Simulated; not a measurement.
**AlGa2H (triplet): correlated methods under varied settings at distance Al2–H4 = 2.216 Å**

Aim: run AlGa2H (triplet) at one geometry under a spread of methods and options, and see what each costs and gives.

Method: the settings change from run to run; program: unnamed code, Gaussian basis.

35 further runs of the same task are left out: 4 for a mislabelled method, 3 for a known fault of the program, 20 that didn't finish, 8 set aside as unsound or not needed.

## 1. The system

The geometry derives from a PBE0/def2-TZVP stationary point (not a proven minimum). One bond is set to the value named and the two fragments are kept rigid. No spin-orbit coupling is included. The filled d shell of Ga may be among the frozen orbitals whatever the setting's name suggests; the logs give the count.

4 atoms, charge 0, spin multiplicity 3.

Atoms are counted from 1 here; the program's logs count them from 0.

Bond lengths: Ga1–Al2 2.555 Å, Al2–Ga3 2.555 Å. Angles: Ga1–Al2–Ga3 72.4°.

Coordinates:

```xyz
4
charge 0, multiplicity 3
Ga   -0.0059    0.3347    1.5090
Al   -0.0241   -1.7267    0.0000
Ga   -0.0059    0.3347   -1.5090
H     1.4622   -0.0830    0.0000
```

## 2. BCCD(T) on ROHF/cc-pVDZ

File in.yaml:

```yaml
crystal:
  periodic: [false, false, false]
  atoms:
    - {symbol: Ga, position_ang: [-0.005897, 0.334698, 1.508986]}
    - {symbol: Al, position_ang: [-0.024143, -1.726687, 0.000000]}
    - {symbol: Ga, position_ang: [-0.005897, 0.334698, -1.508986]}
    - {symbol: H, position_ang: [1.462153, -0.083038, 0.000000]}
basis:
  gaussian: {orbitals: cc-pVDZ}
magnetization: {spin_polarized: false, initial_magnetization: 2}
hamiltonian: {pseudopotentials: {relativity: none}}
correlation: {method: bccd_t, electrons: outside_noble_gas}
output: {forces: true}
```

Run with:

```console
dft run in.yaml --threads 1 --pin off --events-out ev --progress --plain --max-ram 2393MiB
```

The program printed, cut to the lines that bear on the results:

```text
Functional definition: HF
  name "HF"
  cite "Fock, Z. Phys. 61, 126 (1930) doi:10.1007/BF01340294"
  parent pbe
[...]
872 factors; integrals over basis functions are off by at most 9.2e-4 eV
[...]
mean field -111263.84188022 eV, -4088.8707717572 hartree, gradient 2.0e-6 eV, S^2 2.000000; 17 other end points of the search recorded, 0 dependent functions left out
[...]
determinant -111263.84188022 eV, -4088.8707717572 hartree, with singles and doubles -111269.29571076 eV, -4089.0711963328 hartree
determinant -111263.12839403 eV, -4088.8445516233 hartree, with singles and doubles -111268.67860926 eV, -4089.0485182710 hartree
determinant -111262.57902806 eV, -4088.8243627964 hartree, with singles and doubles -111268.12497485 eV, -4089.0281725818 hartree
determinant -111261.80936846 eV, -4088.7960783278 hartree, with singles and doubles -111267.47009825 eV, -4089.0041063108 hartree
determinant -111261.23048370 eV, -4088.7748047054 hartree, with singles and doubles -111266.97479012 eV, -4088.9859040725 hartree
determinant -111260.80044370 eV, -4088.7590010270 hartree, with singles and doubles -111266.38314837 eV, -4088.9641616392 hartree
determinant -111260.67742975 eV, -4088.7544803476 hartree, with singles and doubles -111266.57365647 eV, -4088.9711626830 hartree
determinant -111260.61840794 eV, -4088.7523113361 hartree, with singles and doubles -111266.37520333 eV, -4088.9638696646 hartree
33 core orbitals not correlated: weight in the atoms' cores, before any rotation towards them, 1.000 or more for the frozen orbitals, at most 0.001 for the correlated occupied ones
reference -111263.84188022 eV, -4088.8707717572 hartree; 6, 4 occupied and 38, 40 virtual orbitals, 872 factors
second order -4.40558290 eV of doubles, -0.11512481 eV of singles
cycle   1  -5.44891155 eV  change    4.9e-3 eV  update   9.0e-3
[...]
cycle  18  -5.44520423 eV  change   -7.5e-8 eV  update   2.0e-7
perturbative correction -0.32028715 eV, -0.0117703357 hartree
[...]
Total energy: -111269.60737160 eV, -4089.0826496574 hartree
Atom 0 at    -0.005897     0.334698     1.508986 Å, force     0.175095     0.381607     0.203724 eV/Å
Atom 1 at    -0.024143    -1.726687     0.000000 Å, force     0.438901    -0.366902    -0.000000 eV/Å
Atom 2 at    -0.005897     0.334698    -1.508986 Å, force     0.175095     0.381607    -0.203724 eV/Å
Atom 3 at     1.462153    -0.083038     0.000000 Å, force    -0.789090    -0.396312     0.000000 eV/Å
Dipole moment:    -0.139779    -0.056978     0.000000 e Å
```

Run time: 56 s. Hardware: 1 thread of AMD EPYC 7R43, shared host; peak memory 0.34 GiB.

From the report: correlation -5.7655 eV; largest double amplitude 0.07.

## 3. CISD/STO-3G

in.yaml, as its differences from that of step 2:

```diff
@@ -8,6 +8,5 @@
 basis:
-  gaussian: {orbitals: cc-pVDZ}
+  gaussian: {orbitals: STO-3G, fitting: {mean_field: def2-universal-jkfit}}
 magnetization: {spin_polarized: false, initial_magnetization: 2}
-hamiltonian: {pseudopotentials: {relativity: none}}
-correlation: {method: bccd_t, electrons: outside_noble_gas}
-output: {forces: true}
+correlation: {active_space: {ras: {orbitals: [4, 2, 7], electrons: 10, max_holes: 2, max_particles: 2}, fixed_orbitals: true}}
+accuracy: high
```

Launched as before.

The program printed:

```text
Functional definition: HF
  name "HF"
  cite "Fock, Z. Phys. 61, 126 (1930) doi:10.1007/BF01340294"
  parent pbe
  exchange = exact_x
  correlation = 0
678 factors; integrals over basis functions are off by at most 1.6e-2 eV
mean field evaluation 1: about -109961.7060 eV, gradient 1.1e1 eV
mean field evaluation 2: about -109962.7475 eV, gradient 1.1e1 eV
mean field evaluation 4: about -109964.0185 eV, gradient 4.6e0 eV
mean field evaluation 8: about -109964.0186 eV, gradient 4.6e0 eV
mean field evaluation 16: about -109973.9280 eV, gradient 1.3e-2 eV
mean field evaluation 32: about -109973.9280 eV, gradient 1.0e-2 eV
mean field evaluation 64: about -109966.0722 eV, gradient 7.0e0 eV
mean field evaluation 96: about -109964.0465 eV, gradient 2.2e0 eV
mean field -109973.92805743 eV, -4041.4673131047 hartree, gradient 2.5e-8 eV, S^2 2.000000; 9 other end points of the search recorded, 0 dependent functions left out
reference -109973.92805743 eV, -4041.4673131047 hartree; 39, 37 occupied and 7, 9 virtual orbitals, 678 factors
state -109976.85565937 eV, -4041.5749004917 hartree
Total energy: -109976.85565937 eV, -4041.5749004917 hartree
```

Run time: 49 s. Hardware: 1 thread of AMD EPYC 7R43, shared host.

From the report: 3,754 determinants.

## 4. CCSD(T) on UHF/cc-pVDZ

File in.yaml:

```yaml
crystal:
  periodic: [false, false, false]
  atoms:
    - {symbol: Ga, position_ang: [-0.005897, 0.334698, 1.508986]}
    - {symbol: Al, position_ang: [-0.024143, -1.726687, 0.000000]}
    - {symbol: Ga, position_ang: [-0.005897, 0.334698, -1.508986]}
    - {symbol: H, position_ang: [1.462153, -0.083038, 0.000000]}
basis:
  gaussian: {orbitals: cc-pVDZ}
magnetization: {spin_polarized: true, initial_magnetization: 2}
correlation: {method: ccsd_t, electrons: outside_noble_gas}
scf: {lower_state_search: light}
output: {forces: true}
```

Same command.

The program printed, cut to the lines that bear on the results:

```text
Functional definition: HF
  name "HF"
  cite "Fock, Z. Phys. 61, 126 (1930) doi:10.1007/BF01340294"
  parent pbe
[...]
872 factors; integrals over basis functions are off by at most 9.2e-4 eV
[...]
mean field -111264.09637669 eV, -4088.8801243300 hartree, gradient 2.5e-6 eV, S^2 2.076823; 20 other end points of the search recorded, 0 dependent functions left out
determinant -111264.09637669 eV, -4088.8801243300 hartree, with singles and doubles -111269.31263822 eV, -4089.0718184057 hartree
determinant -111263.34072997 eV, -4088.8523548252 hartree, with singles and doubles -111268.69382079 eV, -4089.0490772843 hartree
determinant -111262.78951105 eV, -4088.8320979037 hartree, with singles and doubles -111268.10165774 eV, -4089.0273156938 hartree
determinant -111262.15418743 eV, -4088.8087501912 hartree, with singles and doubles -111266.64057828 eV, -4088.9736220141 hartree
[...]
33 core orbitals not correlated: weight in the atoms' cores, before any rotation towards them, 0.999 or more for the frozen orbitals, at most 0.001 for the correlated occupied ones
reference -111264.09637669 eV, -4088.8801243300 hartree; 6, 4 occupied and 38, 40 virtual orbitals, 872 factors
second order -4.16742859 eV of doubles, -0.00000000 eV of singles
cycle   1  -5.21617133 eV  change    9.0e-5 eV  update   2.9e-3
[...]
cycle  15  -5.21725648 eV  change   -3.2e-8 eV  update   1.2e-7
perturbative correction -0.29397136 eV, -0.0108032482 hartree
[...]
Total energy: -111269.60760453 eV, -4089.0826582175 hartree
Atom 0 at    -0.005897     0.334698     1.508986 Å, force     0.174331     0.377477     0.196420 eV/Å
Atom 1 at    -0.024143    -1.726687     0.000000 Å, force     0.438885    -0.358332    -0.000000 eV/Å
Atom 2 at    -0.005897     0.334698    -1.508986 Å, force     0.174331     0.377477    -0.196420 eV/Å
Atom 3 at     1.462153    -0.083038     0.000000 Å, force    -0.787548    -0.396623     0.000000 eV/Å
Dipole moment:    -0.139851    -0.056440    -0.000000 e Å
```

Run time: 63 s. Hardware: 1 thread of AMD EPYC 7R43, shared host.

From the report: ⟨S²⟩ of the determinant 2.077 (pure triplet: 2.00); correlation -5.5112 eV; T1 0.037; largest double amplitude 0.07.

## 5. MP2 on ROHF/cc-pVDZ

in.yaml, as its differences from that of step 4:

```diff
@@ -9,5 +9,5 @@
   gaussian: {orbitals: cc-pVDZ}
-magnetization: {spin_polarized: true, initial_magnetization: 2}
-correlation: {method: ccsd_t, electrons: outside_noble_gas}
-scf: {lower_state_search: light}
+magnetization: {spin_polarized: false, initial_magnetization: 2}
+correlation: {method: mp2, electrons: outside_noble_gas}
+scf: {lower_state_search: off}
 output: {forces: true}
```

The command is unchanged.

The program printed, cut to the lines that bear on the results:

```text
Functional definition: HF
  name "HF"
  cite "Fock, Z. Phys. 61, 126 (1930) doi:10.1007/BF01340294"
  parent pbe
[...]
872 factors; integrals over basis functions are off by at most 9.2e-4 eV
[...]
mean field -111263.84188022 eV, -4088.8707717572 hartree, gradient 2.0e-6 eV, S^2 2.000000; 0 other end points of the search recorded, 0 dependent functions left out
33 core orbitals not correlated: weight in the atoms' cores, before any rotation towards them, 1.000 or more for the frozen orbitals, at most 0.001 for the correlated occupied ones
reference -111263.84188022 eV, -4088.8707717572 hartree; 6, 4 occupied and 38, 40 virtual orbitals, 872 factors
second order -4.40558290 eV of doubles, -0.11512481 eV of singles
[...]
Total energy: -111268.36258793 eV, -4089.0369047015 hartree
Atom 0 at    -0.005897     0.334698     1.508986 Å, force     0.190853     0.253768    -0.056278 eV/Å
Atom 1 at    -0.024143    -1.726687     0.000000 Å, force     0.506749    -0.048189    -0.000000 eV/Å
Atom 2 at    -0.005897     0.334698    -1.508986 Å, force     0.190853     0.253768     0.056278 eV/Å
Atom 3 at     1.462153    -0.083038     0.000000 Å, force    -0.888456    -0.459347     0.000000 eV/Å
Dipole moment:    -0.146393    -0.085712    -0.000000 e Å
Checks for a lower state left out: starts, cluster_reference, orbital_swaps, neighbouring_geometries, increment
```

Run time: 6.5 s. Hardware: 1 thread of AMD EPYC 7R43, shared host.

## 6. HF/6-31G

in.yaml, as its differences from that of step 5:

```diff
@@ -8,6 +8,6 @@
 basis:
-  gaussian: {orbitals: cc-pVDZ}
+  gaussian: {orbitals: 6-31G}
 magnetization: {spin_polarized: false, initial_magnetization: 2}
-correlation: {method: mp2, electrons: outside_noble_gas}
+hamiltonian: {xc: hf}
 scf: {lower_state_search: off}
-output: {forces: true}
+output: {forces: true, orbitals: {seedname: orbitals}}
```

The command is unchanged.

The program printed, cut to the lines that bear on the results:

```text
Functional definition: HF
  name "HF"
  cite "Fock, Z. Phys. 61, 126 (1930) doi:10.1007/BF01340294"
  parent pbe
[...]
670 factors; integrals over basis functions are off by at most 2.1e-4 eV
[...]
mean field -111246.90381877 eV, -4088.2483094802 hartree, gradient 2.5e-6 eV, S^2 2.000000; 0 other end points of the search recorded, 0 dependent functions left out
[...]
reference -111246.90381877 eV, -4088.2483094802 hartree; 39, 37 occupied and 34, 36 virtual orbitals, 670 factors
Total energy: -111246.90381877 eV, -4088.2483094802 hartree
Atom 0 at    -0.005897     0.334698     1.508986 Å, force     0.191505     0.610421     0.493183 eV/Å
Atom 1 at    -0.024143    -1.726687     0.000000 Å, force     0.340281    -0.937198     0.000000 eV/Å
Atom 2 at    -0.005897     0.334698    -1.508986 Å, force     0.191505     0.610421    -0.493183 eV/Å
Atom 3 at     1.462153    -0.083038     0.000000 Å, force    -0.723290    -0.283645    -0.000000 eV/Å
Dipole moment:    -0.239648    -0.032568    -0.000000 e Å
Checks for a lower state left out: stability, starts, cluster_reference, orbital_swaps, neighbouring_geometries, increment
```

Run time: 2.6 s. Hardware: 1 thread of AMD EPYC 7R43, shared host.

[end of part 1 of 2]
